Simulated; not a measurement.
# FH₄InOSi: a few steps of dynamics

What does FH₄InOSi do in its first 15 fs with a Nosé-Hoover thermostat, with the temperature set to 500 K?

Computed with an electronic-structure code, Gaussian basis. Level: PBE/def2-SVP.

**1. The geometry**

The geometry comes from an earlier relaxation with PBE0-D4 in a triple-zeta def2 set; it is a stationary point, not always the lowest conformer. In takes the def2 core potential; no spin-orbit term is included.

SMILES `O[SiH2][InH][F]`, 8 atoms, charge 0, spin multiplicity 1.

Atoms are counted from 1 here; the program's logs count them from 0.

Bond lengths: O1–Si2 1.640 Å, O1–H5 0.972 Å, Si2–In3 2.562 Å, Si2–H6 1.487 Å, Si2–H7 1.487 Å, In3–F4 2.015 Å, In3–H8 1.707 Å. Angles: Si2–O1–H5 112.6°, O1–Si2–In3 98.9°, O1–Si2–H6 112.0°, O1–Si2–H7 112.0°, In3–Si2–H6 113.0°, In3–Si2–H7 113.0°, H6–Si2–H7 107.9°, Si2–In3–F4 88.6°, Si2–In3–H8 161.5°, F4–In3–H8 109.9°.

**2. Dynamics**

in.yaml reads:

```yaml
crystal:
  periodic: [false, false, false]
  atoms:
    - {symbol: O, position_ang: [-0.686264, 1.254394, -0.969555]}
    - {symbol: Si, position_ang: [0.539165, 1.022498, 0.095229]}
    - {symbol: In, position_ang: [0.154324, -1.457575, 0.608602]}
    - {symbol: F, position_ang: [-1.408785, -1.426807, -0.663099]}
    - {symbol: H, position_ang: [-1.207304, 0.448132, -1.121811]}
    - {symbol: H, position_ang: [0.407344, 1.891163, 1.295305]}
    - {symbol: H, position_ang: [1.868174, 1.288584, -0.517268]}
    - {symbol: H, position_ang: [0.333337, -3.020400, 1.272606]}
basis:
  gaussian: {orbitals: def2-SVP}
hamiltonian: {xc: {name: PBE}}
md: {timestep: 0.5 fs, n_steps: 30, ensemble: nvt_nose_hoover, temperature: 500, initial_velocities: maxwell_boltzmann, seed: 122}
```

Command:

```sh
$ dft run in.yaml --threads 4 --pin off --events-out ev --progress --plain --max-ram 10444MiB
```

The program printed (excerpt; [...] marks lines left out):

```text
Functional definition: PBE
  name "PBE"
  cite "Perdew, Burke & Ernzerhof, Phys. Rev. Lett. 77, 3865 (1996) doi:10.1103/PhysRevLett.77.3865"
  parent pbe
[...]
1035 factors; their error is unknown
[...]
mean field -17866.71072482 eV, -656.5895086458 hartree, gradient 2.6e-5 eV, S^2 0.000000; 0 other end points of the search recorded, 0 dependent functions left out
[...]
reference -17866.71077189 eV, -656.5895103755 hartree; 28, 28 occupied and 64, 64 virtual orbitals, 1035 factors
md step     0: t =     0.00 fs  T =   500.0 K  F+E_penalty+E_count = -17866.71072482 eV  E_kin = 0.387780 eV  conserved = -17866.32294483 eV  (27 SCF iters)
[...]
md step     7: t =     3.50 fs  T =   318.5 K  F+E_penalty+E_count = -17866.56867962 eV  E_kin = 0.247040 eV  conserved = -17866.32165861 eV  (30 SCF iters)
[...]
md step    14: t =     7.00 fs  T =   353.3 K  F+E_penalty+E_count = -17866.59601424 eV  E_kin = 0.274027 eV  conserved = -17866.32219935 eV  (30 SCF iters)
[...]
md step    21: t =    10.50 fs  T =   361.3 K  F+E_penalty+E_count = -17866.60227256 eV  E_kin = 0.280227 eV  conserved = -17866.32273126 eV  (30 SCF iters)
[...]
md step    28: t =    14.00 fs  T =   261.0 K  F+E_penalty+E_count = -17866.52298306 eV  E_kin = 0.202394 eV  conserved = -17866.32173307 eV  (30 SCF iters)
[...]
md step    29: t =    14.50 fs  T =   306.3 K  F+E_penalty+E_count = -17866.55849138 eV  E_kin = 0.237551 eV  conserved = -17866.32218209 eV  (31 SCF iters)
[...]
md step    30: t =    15.00 fs  T =   353.3 K  F+E_penalty+E_count = -17866.59525144 eV  E_kin = 0.274009 eV  conserved = -17866.32260125 eV  (28 SCF iters)
Total energy: -17866.59529745 eV, -656.5852667681 hartree
Atom 0 at    -0.747657     1.165134    -0.994945 Å, force     0.479019    -0.475832     0.543551 eV/Å
Atom 1 at     0.555318     1.030918     0.098625 Å, force    -1.218291    -0.039564    -1.205106 eV/Å
Atom 2 at     0.150010    -1.467144     0.612962 Å, force     1.356352    -0.527151     0.831976 eV/Å
Atom 3 at    -1.358389    -1.299921    -0.665421 Å, force    -1.142863    -0.380222    -0.740531 eV/Å
Atom 4 at    -1.192487     0.255650    -1.032353 Å, force     0.188306     0.562531    -0.057910 eV/Å
Atom 5 at     0.389839     1.925922     1.229622 Å, force    -0.101985     0.518654     0.959537 eV/Å
Atom 6 at     1.810647     1.447858    -0.548648 Å, force     0.668961    -0.089149    -0.220744 eV/Å
Atom 7 at     0.459445    -3.141371     1.135672 Å, force    -0.229500     0.430733    -0.110773 eV/Å
Dipole moment:     0.423934    -0.313785     0.499522 e Å
```

Wall time 18 s (4 threads of Intel Xeon Platinum 8488C, shared host).

**3. The trajectory**

One row in 2; energies are counted from the first frame:

| time (fs) | T (K) | potential (meV) | conserved (meV) | Si2–H6 (Å) |
| --- | --- | --- | --- | --- |
| 0.0 | 500 | 0.0 | 0.00 | 1.487 |
| 1.0 | 496 | 3.5 | 0.03 | 1.534 |
| 2.0 | 435 | 51.0 | 0.53 | 1.577 |
| 3.0 | 353 | 114.9 | 1.09 | 1.610 |
| 4.0 | 294 | 161.6 | 1.39 | 1.630 |
| 5.0 | 279 | 172.7 | 1.33 | 1.636 |
| 6.0 | 306 | 151.4 | 1.05 | 1.627 |
| 7.0 | 353 | 114.7 | 0.75 | 1.602 |
| 8.0 | 396 | 81.2 | 0.50 | 1.566 |
| 9.0 | 416 | 66.1 | 0.23 | 1.522 |
| 10.0 | 392 | 84.4 | 0.09 | 1.476 |
| 11.0 | 321 | 140.1 | 0.51 | 1.436 |
| 12.0 | 239 | 204.5 | 1.36 | 1.410 |
| 13.0 | 210 | 227.8 | 1.75 | 1.404 |
| 14.0 | 261 | 187.7 | 1.21 | 1.419 |
| 15.0 | 353 | 115.5 | 0.34 | 1.452 |

Positions (Å) and forces (eV/Å) at 15.0 fs:

```xyz
8

O    -0.748    1.165   -0.995    0.479   -0.476    0.544
Si    0.555    1.031    0.099   -1.218   -0.040   -1.205
In    0.150   -1.467    0.613    1.356   -0.527    0.832
F    -1.358   -1.300   -0.665   -1.143   -0.380   -0.741
H    -1.192    0.256   -1.032    0.188    0.563   -0.058
H     0.390    1.926    1.230   -0.102    0.519    0.960
H     1.811    1.448   -0.549    0.669   -0.089   -0.221
H     0.459   -3.141    1.136   -0.230    0.431   -0.111
```

**4. Outcome**

| quantity | value |
| --- | --- |
| length | 30 steps of 0.5 fs |
| temperature, first and last frame | 500, 353 K |
| temperature, second half | mean 323 K, from 210 to 416 K |
| swing of the potential | 232 meV |
| largest change of the conserved energy | 1.75 meV |
| range of Si2–H6 | 1.404 to 1.636 Å |

The temperature starts at 500 K and ranges from 210 to 506 K; in so small a system it swings widely. The conserved energy moves by 1.75 meV, 0.8 % of the potential's swing, so the step is short enough for this stretch. Si2–H6 swings most, by 0.23 Å; no bond breaks. A run of 15 fs gives no averages.
